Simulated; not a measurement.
**InPt: single points about a listed cell**

A set of self-consistent runs on InPt under distortions along a subgroup's directions, swapped elements, distortions that keep the symmetry, other functionals, to map its energy surface near the listed cell.

Program: an electronic-structure code. Level of theory: DFT PBE, scalar-relativistic, plane waves, PAW. These are calculated values, not measurements.

## 1. Starting point

It takes space group R-3m (No. 166, trigonal). Conventional cell: a = 3.165 Å, b = 3.165 Å, c = 12.986 Å, α = 90.00°, β = 90.00°, γ = 120.00°. Around In (site symmetry -3m) lie 6 Pt at 2.83 Å and 6 In at 3.16 Å. Pt (site symmetry -3m) has 6 In at 2.83 Å and 6 Pt at 3.16 Å as nearest neighbours.

Coordinates:

```cif
data_structure
_symmetry_space_group_name_H-M 'R-3m:H'
_symmetry_Int_Tables_number 166
_cell_length_a 3.1649
_cell_length_b 3.1649
_cell_length_c 12.9859
_cell_angle_alpha 90.000
_cell_angle_beta 90.000
_cell_angle_gamma 120.000
_cell_volume 112.65
loop_
_atom_site_label
_atom_site_type_symbol
_atom_site_symmetry_multiplicity
_atom_site_Wyckoff_symbol
_atom_site_fract_x
_atom_site_fract_y
_atom_site_fract_z
_atom_site_occupancy
In1 In 3 b 0.66667 0.33333 0.83333 1
Pt1 Pt 3 a 0.00000 0.00000 0.00000 1
```

The structure comes from the Materials Project (structure only).

## 2. Substitution of an element: In → B, probe on a coarse mesh

What differs from the listed cell: B takes all sites of In, and lengths are scaled by 0.875 as a first guess of the size; strain xx, yy, zz, yz, xz, xy = +1.7, +1.7, +1.7, +0.0, +0.0, +0.0 %.

Contents of input.yaml:

```yaml
crystal:
  lattice:
    - [1.4077209465, 0.8127480674, 3.8506974029]
    - [-1.4077209465, 0.8127480674, 3.8506974029]
    - [0.0, -1.6254961349, 3.8506974029]
  atoms:
    - { symbol: B, position: [0.5, 0.5, 0.5] }
    - { symbol: Pt, position: [0.0, 0.0, 0.0] }
basis:
  ecutwfc: 420
kpoints:
  mp_grid: { grid: [9, 9, 9] }
hamiltonian:
  xc: pbe
scf:
  occupations: { method: gaussian, width: 0.1 }
output:
  forces: true
  stress: true
  eigenvalues: true
```

Output, shortened:

```text
Warning: RAYON_NUM_THREADS=1 ignored (pool sized by the plan → 1); use --threads N
[...]
Pseudopotentials: kind: paw
Pseudopotential: B, paw, valence charge 3, recommended cutoff 420 eV (normal), B.paw
Pseudopotential: Pt, paw, valence charge 18, recommended cutoff 420 eV (normal), Pt.paw
Functional definition: PBE
[...]
Crystal: 2 atoms, lattice volume = 26.434 Å³
Basis set: ecut = 420 eV, 517 PW (Γ), FFT grids on a1−a3, a2−a3, a3, exchange–correlation on 40×40×60 points (8 copies of the dense FFT grid, shifted against one another)
Bands: 15, of which v1, the nominal top of the filled ones, is band 11 counted from 1 (10 counted from 0)
Symmetry: 12 space group operations
Space group: R-3m (ITA 166), of the structure as read, at distance tolerance 3.0e-5 Å
k-points: 85 of 729
[...]
SCF iter   1: F=—  HF=-12677.467917 eV  |F-HF|=—  |Δ(HF+E_count)|=         —  Δρ=6.99e-3  dr2=3.94e-3  ethr=1.77e-3  ⟨swp⟩=4.6  Hψ=5738  notcnv=0
[...]
SCF iter   6: F=-12677.467903 eV  HF=-12677.467903 eV  |F-HF|=3.22e-10  |Δ(HF+E_count)|=   7.25e-9  Δρ=1.87e-6  dr2=6.71e-10  ethr=1.08e-10  ⟨swp⟩=2.7  Hψ=4199  notcnv=0
[...]
SCF converged after 6 iterations
Free energy (F): -12677.467903 eV
[...]
E sigma→0 (E₀):  -12677.465513 eV
Entropy (-TS):   -0.004780 eV (-2.390 meV/atom)
Fermi energy:    15.909361 eV
[...]
--- Forces (eV/Å), atoms counted from 1 ---
  atom   1  B      0.00000000     0.00000000     0.00000000
  atom   2  Pt     0.00000000     0.00000000     0.00000000
[...]
--- Stress (GPa, compression-positive) ---
      -13.097486       0.000000       0.000000
       -0.000000     -13.097486       0.000000
        0.000000       0.000000     -48.957263
  P = ⅓ Tr σ = -25.0507 GPa (-250.507 kbar)
--- Band table (eV; the first three rows and the last of 85) ---
  k-point 0: bands = ["-82.8851", "-37.1932", "-36.9069", "-36.9069", "4.4121", "9.7316", "12.2807", "12.2807", "13.6975", "14.0495", "14.0495", "20.2199", "21.0919", "21.0919", "29.0574"]
[...]
```

It took 1.7 s on 1 thread of an Arm CPU, shared host; peak memory 0.35 GiB.

## 3. One element swapped: In → B

input.yaml: that of step 2 with these lines changed.

```diff
@@ -11,3 +11,3 @@
 kpoints:
-  mp_grid: { grid: [9, 9, 9] }
+  mp_grid: { grid: [18, 18, 18] }
 hamiltonian:
@@ -20 +20,2 @@
   eigenvalues: true
+  populations: true
```

Output, shortened:

```text
Warning: RAYON_NUM_THREADS=1 ignored (pool sized by the plan → 1); use --threads N
[...]
Pseudopotentials: kind: paw
Pseudopotential: B, paw, valence charge 3, recommended cutoff 420 eV (normal), B.paw
Pseudopotential: Pt, paw, valence charge 18, recommended cutoff 420 eV (normal), Pt.paw
Functional definition: PBE
[...]
Crystal: 2 atoms, lattice volume = 26.434 Å³
Basis set: ecut = 420 eV, 517 PW (Γ), FFT grids on a1−a3, a2−a3, a3, exchange–correlation on 40×40×60 points (8 copies of the dense FFT grid, shifted against one another)
Bands: 15, of which v1, the nominal top of the filled ones, is band 11 counted from 1 (10 counted from 0)
Symmetry: 12 space group operations
Space group: R-3m (ITA 166), of the structure as read, at distance tolerance 3.0e-5 Å
k-points: 580 of 5832
[...]
SCF converged after 6 iterations
Free energy (F): -12677.474848 eV
[...]
E sigma→0 (E₀):  -12677.472950 eV
Entropy (-TS):   -0.003796 eV (-1.898 meV/atom)
Fermi energy:    15.927208 eV
[...]
--- Forces (eV/Å), atoms counted from 1 ---
  atom   1  B      0.00000000     0.00000000    -0.00000000
  atom   2  Pt    -0.00000000     0.00000000    -0.00000000
[...]
--- Stress (GPa, compression-positive) ---
      -13.243685      -0.000000       0.000000
        0.000000     -13.243685       0.000000
        0.000000       0.000000     -48.449019
  P = ⅓ Tr σ = -24.9788 GPa (-249.788 kbar)
--- Band table (eV; the first three rows and the last of 580) ---
  k-point 0: bands = ["-82.8857", "-37.1901", "-36.9096", "-36.9096", "4.4130", "9.7304", "12.2766", "12.2766", "13.6984", "14.0498", "14.0498", "20.2216", "21.0954", "21.0954", "29.0554"]
[...]
--- Löwdin populations: 2 sites ---
  site symbol       q [e]
     0      B      3.4753
     1     Pt     17.4274
  spilling = 0.004637 (of n_electrons = 21.000000)
```

Wall time 13 s (1 thread of an Arm CPU, shared host); peak memory 0.5 GiB.

By site:

| atom | Löwdin electrons |
| --- | --- |
| B1 | 3.48 |
| Pt2 | 17.43 |

## 4. One element swapped: Pt → W, probe on a coarse mesh

What differs from the listed cell: W takes all sites of Pt, and lengths are scaled by 1.056 as a first guess of the size; strain xx, yy, zz, yz, xz, xy = +0.4, +0.4, -1.1, +0.0, +0.0, +0.0 %.

Contents of input.yaml:

```yaml
crystal:
  lattice:
    - [1.6779269928, 0.9687516009, 4.5212493422]
    - [-1.6779269928, 0.9687516009, 4.5212493422]
    - [0.0, -1.9375032019, 4.5212493422]
  atoms:
    - { symbol: In, position: [0.5, 0.5, 0.5] }
    - { symbol: W, position: [0.0, 0.0, 0.0] }
basis:
  ecutwfc: 420
kpoints:
  mp_grid: { grid: [6, 6, 6] }
hamiltonian:
  xc: pbe
scf:
  occupations: { method: gaussian, width: 0.1 }
output:
  forces: true
  stress: true
  eigenvalues: true
```

Output, shortened:

```text
Warning: RAYON_NUM_THREADS=1 ignored (pool sized by the plan → 1); use --threads N
[...]
Pseudopotentials: kind: paw
Pseudopotential: In, paw, valence charge 13, recommended cutoff 420 eV (normal), In.paw
Pseudopotential: W, paw, valence charge 14, recommended cutoff 420 eV (normal), W.paw
Functional definition: PBE
[...]
Crystal: 2 atoms, lattice volume = 44.096 Å³
Basis set: ecut = 420 eV, 867 PW (Γ), FFT grids on a1−a3, a2−a3, a3, exchange–correlation on 48×48×72 points (8 copies of the dense FFT grid, shifted against one another)
Bands: 18, of which v1, the nominal top of the filled ones, is band 14 counted from 1 (13 counted from 0)
Symmetry: 12 space group operations
Space group: R-3m (ITA 166), of the structure as read, at distance tolerance 3.5e-5 Å
k-points: 32 of 216
[...]
SCF iter   1: F=—  HF=-15980.421730 eV  |F-HF|=—  |Δ(HF+E_count)|=         —  Δρ=7.18e-3  dr2=2.28e-2  ethr=1.77e-3  ⟨swp⟩=5.8  Hψ=2974  notcnv=0
[...]
SCF iter   6: F=-15980.416535 eV  HF=-15980.416535 eV  |F-HF|=3.25e-9  |Δ(HF+E_count)|=   3.78e-8  Δρ=8.10e-6  dr2=2.80e-8  ethr=3.70e-10  ⟨swp⟩=6.3  Hψ=2556  notcnv=0
[...]
SCF converged after 6 iterations
Free energy (F): -15980.416535 eV
[...]
E sigma→0 (E₀):  -15980.406634 eV
Entropy (-TS):   -0.019802 eV (-9.901 meV/atom)
Fermi energy:    13.663198 eV
[...]
--- Forces (eV/Å), atoms counted from 1 ---
  atom   1  In    -0.00000000     0.00000000     0.00000000
  atom   2  W      0.00000000     0.00000000    -0.00000000
[...]
--- Stress (GPa, compression-positive) ---
      -22.502152      -0.000000      -0.000000
       -0.000000     -22.502152      -0.000000
       -0.000000      -0.000000      -4.065870
  P = ⅓ Tr σ = -16.3567 GPa (-163.567 kbar)
--- Band table (eV; the first three rows and the last of 32) ---
  k-point 0: bands = ["-60.4674", "-24.5990", "-24.5759", "-24.5759", "-0.5312", "-0.5312", "-0.5064", "-0.3299", "-0.3299", "4.5210", "10.9475", "13.0271", "13.4925", "13.4925", "14.7749", "14.7749", "18.5633", "22.5985"]
[...]
```

Wall time 1.4 s (1 thread of an Arm CPU, shared host); peak memory 0.36 GiB.

## 5. One element swapped: Pt → W

input.yaml: that of step 4 with these lines changed.

```diff
@@ -11,3 +11,3 @@
 kpoints:
-  mp_grid: { grid: [6, 6, 6] }
+  mp_grid: { grid: [15, 15, 15] }
 hamiltonian:
```

Output, shortened:

```text
Warning: RAYON_NUM_THREADS=1 ignored (pool sized by the plan → 1); use --threads N
[...]
Pseudopotentials: kind: paw
Pseudopotential: In, paw, valence charge 13, recommended cutoff 420 eV (normal), In.paw
Pseudopotential: W, paw, valence charge 14, recommended cutoff 420 eV (normal), W.paw
Functional definition: PBE
[...]
Crystal: 2 atoms, lattice volume = 44.096 Å³
Basis set: ecut = 420 eV, 867 PW (Γ), FFT grids on a1−a3, a2−a3, a3, exchange–correlation on 48×48×72 points (8 copies of the dense FFT grid, shifted against one another)
Bands: 18, of which v1, the nominal top of the filled ones, is band 14 counted from 1 (13 counted from 0)
Symmetry: 12 space group operations
Space group: R-3m (ITA 166), of the structure as read, at distance tolerance 3.5e-5 Å
k-points: 344 of 3375
[...]
SCF iter   1: F=—  HF=-15980.440609 eV  |F-HF|=—  |Δ(HF+E_count)|=         —  Δρ=5.55e-3  dr2=1.24e-2  ethr=1.77e-3  ⟨swp⟩=5.8  Hψ=32490  notcnv=0
[...]
SCF iter   6: F=-15980.438185 eV  HF=-15980.438185 eV  |F-HF|=1.38e-8  |Δ(HF+E_count)|=   6.34e-8  Δρ=8.02e-6  dr2=4.24e-8  ethr=3.70e-10  ⟨swp⟩=6.1  Hψ=26794  notcnv=0
[...]
SCF converged after 6 iterations
Free energy (F): -15980.438185 eV
[...]
E sigma→0 (E₀):  -15980.432197 eV
Entropy (-TS):   -0.011977 eV (-5.988 meV/atom)
Fermi energy:    13.667107 eV
[...]
--- Forces (eV/Å), atoms counted from 1 ---
  atom   1  In    -0.00000000     0.00000000    -0.00000000
  atom   2  W      0.00000000     0.00000000    -0.00000000
[...]
--- Stress (GPa, compression-positive) ---
      -22.495251      -0.000000      -0.000000
       -0.000000     -22.495251      -0.000000
       -0.000000      -0.000000      -4.591865
  P = ⅓ Tr σ = -16.5275 GPa (-165.275 kbar)
--- Band table (eV; the first three rows and the last of 344) ---
  k-point 0: bands = ["-60.4518", "-24.6103", "-24.5475", "-24.5475", "-0.5445", "-0.5445", "-0.5163", "-0.3410", "-0.3410", "4.5157", "10.9594", "13.0231", "13.5217", "13.5217", "14.7773", "14.7773", "18.5524", "22.5890"]
[...]
```

Wall time 11 s (1 thread of an Arm CPU, shared host); peak memory 0.54 GiB.

## 6. Functional and cell changed: PBEsol

Against the listed cell: strain xx, yy, zz, yz, xz, xy = -3.7, -3.7, +2.3, +0.0, +0.0, +0.0 %.

Contents of input.yaml:

```yaml
crystal:
  lattice:
    - [1.5244306989, 0.8801304743, 4.4296647796]
    - [-1.5244306989, 0.8801304743, 4.4296647796]
    - [0.0, -1.7602609487, 4.4296647796]
  atoms:
    - { symbol: In, position: [0.5, 0.5, 0.5] }
    - { symbol: Pt, position: [0.0, 0.0, 0.0] }
basis:
  ecutwfc: 420
kpoints:
  mp_grid: { grid: [15, 15, 15] }
hamiltonian:
  xc: pbesol
scf:
  occupations: { method: gaussian, width: 0.1 }
output:
  forces: true
  stress: true
  eigenvalues: true
```

Output, shortened:

```text
Warning: RAYON_NUM_THREADS=1 ignored (pool sized by the plan → 1); use --threads N
[...]
Pseudopotentials: kind: paw
Pseudopotential: In, paw, valence charge 13, recommended cutoff 420 eV (normal), In.paw
Pseudopotential: Pt, paw, valence charge 18, recommended cutoff 420 eV (normal), Pt.paw
Functional definition: PBEsol
[...]
Crystal: 2 atoms, lattice volume = 35.660 Å³
Basis set: ecut = 420 eV, 675 PW (Γ), FFT grids on a1−a3, a2−a3, a3, exchange–correlation on 48×48×64 points (8 copies of the dense FFT grid, shifted against one another)
Bands: 20, of which v1, the nominal top of the filled ones, is band 16 counted from 1 (15 counted from 0)
Symmetry: 12 space group operations
Space group: R-3m (ITA 166), of the structure as read, at distance tolerance 3.3e-5 Å
k-points: 344 of 3375
[...]
SCF iter   1: F=—  HF=-17909.756433 eV  |F-HF|=—  |Δ(HF+E_count)|=         —  Δρ=7.56e-3  dr2=3.48e-2  ethr=1.77e-3  ⟨swp⟩=5.8  Hψ=29535  notcnv=0
[...]
SCF iter   6: F=-17909.750114 eV  HF=-17909.750114 eV  |F-HF|=2.87e-8  |Δ(HF+E_count)|=   4.19e-7  Δρ=1.25e-5  dr2=5.53e-8  ethr=3.23e-10  ⟨swp⟩=5.2  Hψ=31552  notcnv=0
[...]
SCF converged after 6 iterations
Free energy (F): -17909.750114 eV
[...]
E sigma→0 (E₀):  -17909.748519 eV
Entropy (-TS):   -0.003190 eV (-1.595 meV/atom)
Fermi energy:    17.593790 eV
[...]
--- Forces (eV/Å), atoms counted from 1 ---
  atom   1  In    -0.00000000     0.00000000     0.00000000
  atom   2  Pt    -0.00000000     0.00000000    -0.00000000
[...]
--- Stress (GPa, compression-positive) ---
        0.599360       0.000000       0.000000
        0.000000       0.599360       0.000000
        0.000000       0.000000      -5.405332
  P = ⅓ Tr σ = -1.4022 GPa (-14.022 kbar)
--- Band table (eV; the first three rows and the last of 344) ---
  k-point 0: bands = ["-80.5883", "-34.9356", "-34.6691", "-34.6691", "2.6957", "2.7748", "2.7748", "3.1909", "3.1909", "6.6679", "12.5369", "14.6896", "14.6896", "15.6376", "15.7491", "15.7491", "19.9918", "29.1643", "29.1643", "29.2891"]
[...]
```

Wall time 10 s (1 thread of an Arm CPU, shared host); peak memory 0.52 GiB.

## 7. Strain and moves within the space group

Against the listed cell: strain xx, yy, zz, yz, xz, xy = +1.5, +1.5, -1.5, +0.0, +0.0, +0.0 %.

Contents of input.yaml:

```yaml
crystal:
  lattice:
    - [1.6059898143, 0.9272186515, 4.2631854986]
    - [-1.6059898143, 0.9272186515, 4.2631854986]
    - [0.0, -1.8544373032, 4.2631854986]
  atoms:
    - { symbol: In, position: [0.5, 0.5, 0.5] }
    - { symbol: Pt, position: [0.0, 0.0, 0.0] }
basis:
  ecutwfc: 420
kpoints:
  mp_grid: { grid: [15, 15, 15] }
hamiltonian:
  xc: pbe
scf:
  occupations: { method: gaussian, width: 0.1 }
output:
  forces: true
  stress: true
  eigenvalues: true
  populations: true
```

Output, shortened:

```text
Warning: RAYON_NUM_THREADS=1 ignored (pool sized by the plan → 1); use --threads N
[...]
Pseudopotentials: kind: paw
Pseudopotential: In, paw, valence charge 13, recommended cutoff 420 eV (normal), In.paw
Pseudopotential: Pt, paw, valence charge 18, recommended cutoff 420 eV (normal), Pt.paw
Functional definition: PBE
[...]
Crystal: 2 atoms, lattice volume = 38.090 Å³
Basis set: ecut = 420 eV, 765 PW (Γ), FFT grids on a1−a3, a2−a3, a3, exchange–correlation on 48×48×64 points (8 copies of the dense FFT grid, shifted against one another)
Bands: 20, of which v1, the nominal top of the filled ones, is band 16 counted from 1 (15 counted from 0)
Symmetry: 12 space group operations
Space group: R-3m (ITA 166), of the structure as read, at distance tolerance 3.4e-5 Å
k-points: 344 of 3375
[...]
SCF converged after 7 iterations
Free energy (F): -18121.359837 eV
[...]
E sigma→0 (E₀):  -18121.357606 eV
Entropy (-TS):   -0.004461 eV (-2.230 meV/atom)
Fermi energy:    16.387046 eV
[...]
--- Forces (eV/Å), atoms counted from 1 ---
  atom   1  In     0.00000000     0.00000000    -0.00000000
  atom   2  Pt     0.00000000     0.00000000     0.00000000
[...]
--- Stress (GPa, compression-positive) ---
       -1.775746      -0.000000      -0.000000
       -0.000000      -1.775746      -0.000000
       -0.000000      -0.000000       0.128720
  P = ⅓ Tr σ = -1.1409 GPa (-11.409 kbar)
--- Band table (eV; the first three rows and the last of 344) ---
  k-point 0: bands = ["-81.7250", "-36.1088", "-35.8856", "-35.8856", "1.6204", "1.6398", "1.6398", "1.9113", "1.9113", "6.0538", "11.9655", "13.5704", "13.5704", "14.3068", "14.3068", "15.4172", "19.7482", "26.2651", "26.2651", "27.4310"]
[...]
--- Löwdin populations: 2 sites ---
  site symbol       q [e]
     0     In     13.1919
     1     Pt     17.7155
  spilling = 0.002989 (of n_electrons = 31.000000)
```

Run time: 13 s. Hardware: 1 thread of an Arm CPU, shared host; peak memory 0.52 GiB.

Per atom:

| atom | Löwdin electrons |
| --- | --- |
| In1 | 13.19 |
| Pt2 | 17.72 |

## 8. Strain and moves within the space group

The change: strain xx, yy, zz, yz, xz, xy = -1.1, -1.1, +0.4, +0.0, +0.0, +0.0 %.

Contents of input.yaml:

```yaml
crystal:
  lattice:
    - [1.5653210276, 0.9037385166, 4.3467281435]
    - [-1.5653210276, 0.9037385166, 4.3467281435]
    - [0.0, -1.8074770333, 4.3467281435]
  atoms:
    - { symbol: In, position: [0.5, 0.5, 0.5] }
    - { symbol: Pt, position: [0.0, 0.0, 0.0] }
basis:
  ecutwfc: 420
kpoints:
  mp_grid: { grid: [15, 15, 15] }
hamiltonian:
  xc: pbe
scf:
  occupations: { method: gaussian, width: 0.1 }
output:
  forces: true
  stress: true
  eigenvalues: true
```

Output, shortened:

```text
Warning: RAYON_NUM_THREADS=1 ignored (pool sized by the plan → 1); use --threads N
[...]
Pseudopotentials: kind: paw
Pseudopotential: In, paw, valence charge 13, recommended cutoff 420 eV (normal), In.paw
Pseudopotential: Pt, paw, valence charge 18, recommended cutoff 420 eV (normal), Pt.paw
Functional definition: PBE
[...]
Crystal: 2 atoms, lattice volume = 36.894 Å³
Basis set: ecut = 420 eV, 717 PW (Γ), FFT grids on a1−a3, a2−a3, a3, exchange–correlation on 48×48×64 points (8 copies of the dense FFT grid, shifted against one another)
Bands: 20, of which v1, the nominal top of the filled ones, is band 16 counted from 1 (15 counted from 0)
Symmetry: 12 space group operations
Space group: R-3m (ITA 166), of the structure as read, at distance tolerance 3.3e-5 Å
k-points: 344 of 3375
[...]
SCF iter   1: F=—  HF=-18121.364868 eV  |F-HF|=—  |Δ(HF+E_count)|=         —  Δρ=3.75e-3  dr2=1.22e-2  ethr=1.77e-3  ⟨swp⟩=5.8  Hψ=29832  notcnv=0
[...]
SCF iter   6: F=-18121.363038 eV  HF=-18121.363038 eV  |F-HF|=1.78e-8  |Δ(HF+E_count)|=   1.65e-8  Δρ=1.52e-5  dr2=8.65e-8  ethr=3.23e-10  ⟨swp⟩=4.7  Hψ=30765  notcnv=0
[...]
SCF converged after 6 iterations
Free energy (F): -18121.363038 eV
[...]
E sigma→0 (E₀):  -18121.361406 eV
Entropy (-TS):   -0.003265 eV (-1.632 meV/atom)
Fermi energy:    17.062949 eV
[...]
--- Forces (eV/Å), atoms counted from 1 ---
  atom   1  In     0.00000000     0.00000000     0.00000000
  atom   2  Pt    -0.00000000     0.00000000    -0.00000000
[...]
--- Stress (GPa, compression-positive) ---
        1.982233       0.000000       0.000000
       -0.000000       1.982233       0.000000
        0.000000       0.000000       0.913095
  P = ⅓ Tr σ = 1.6259 GPa (16.259 kbar)
--- Band table (eV; the first three rows and the last of 344) ---
  k-point 0: bands = ["-81.0705", "-35.4652", "-35.2138", "-35.2138", "2.1873", "2.2278", "2.2278", "2.5651", "2.5651", "6.4516", "12.3404", "14.2001", "14.2001", "15.0725", "15.0725", "15.6053", "19.9319", "27.7588", "27.7588", "28.4290"]
[...]
```

It took 10 s on 1 thread of an Arm CPU, shared host; peak memory 0.53 GiB.

## 9. Results

| step | case | energy (meV/atom) | pressure (GPa) | largest force (eV/Å) | gap on the mesh (eV) |
| --- | --- | --- | --- | --- | --- |
| 3 | one element swapped: In → B | n/a | -25.0 | 0.00 | 0.00 |
| 5 | one element swapped: Pt → W | n/a | -16.5 | 0.00 | 0.00 |
| 6 | functional and cell changed: PBEsol | n/a | -1.4 | 0.00 | 0.00 |
| 7 | strain and moves within the space group | +0.0 | -1.1 | 0.00 | 0.00 |
| 8 | strain and moves within the space group | -1.9 | 1.6 | 0.00 | 0.00 |

Energies are counted from step 7, with the smearing taken to zero. Other atoms or functionals have another zero of energy (n/a). A gap of 0.00 means a metal on the mesh.

The distorted cells of the listed formula and level are metallic on the mesh. After the swap in step 3 the pressure is -25.0 GPa, so the guessed size was too large. Spin-orbit coupling is left out, which matters for the bands of Pt, W.
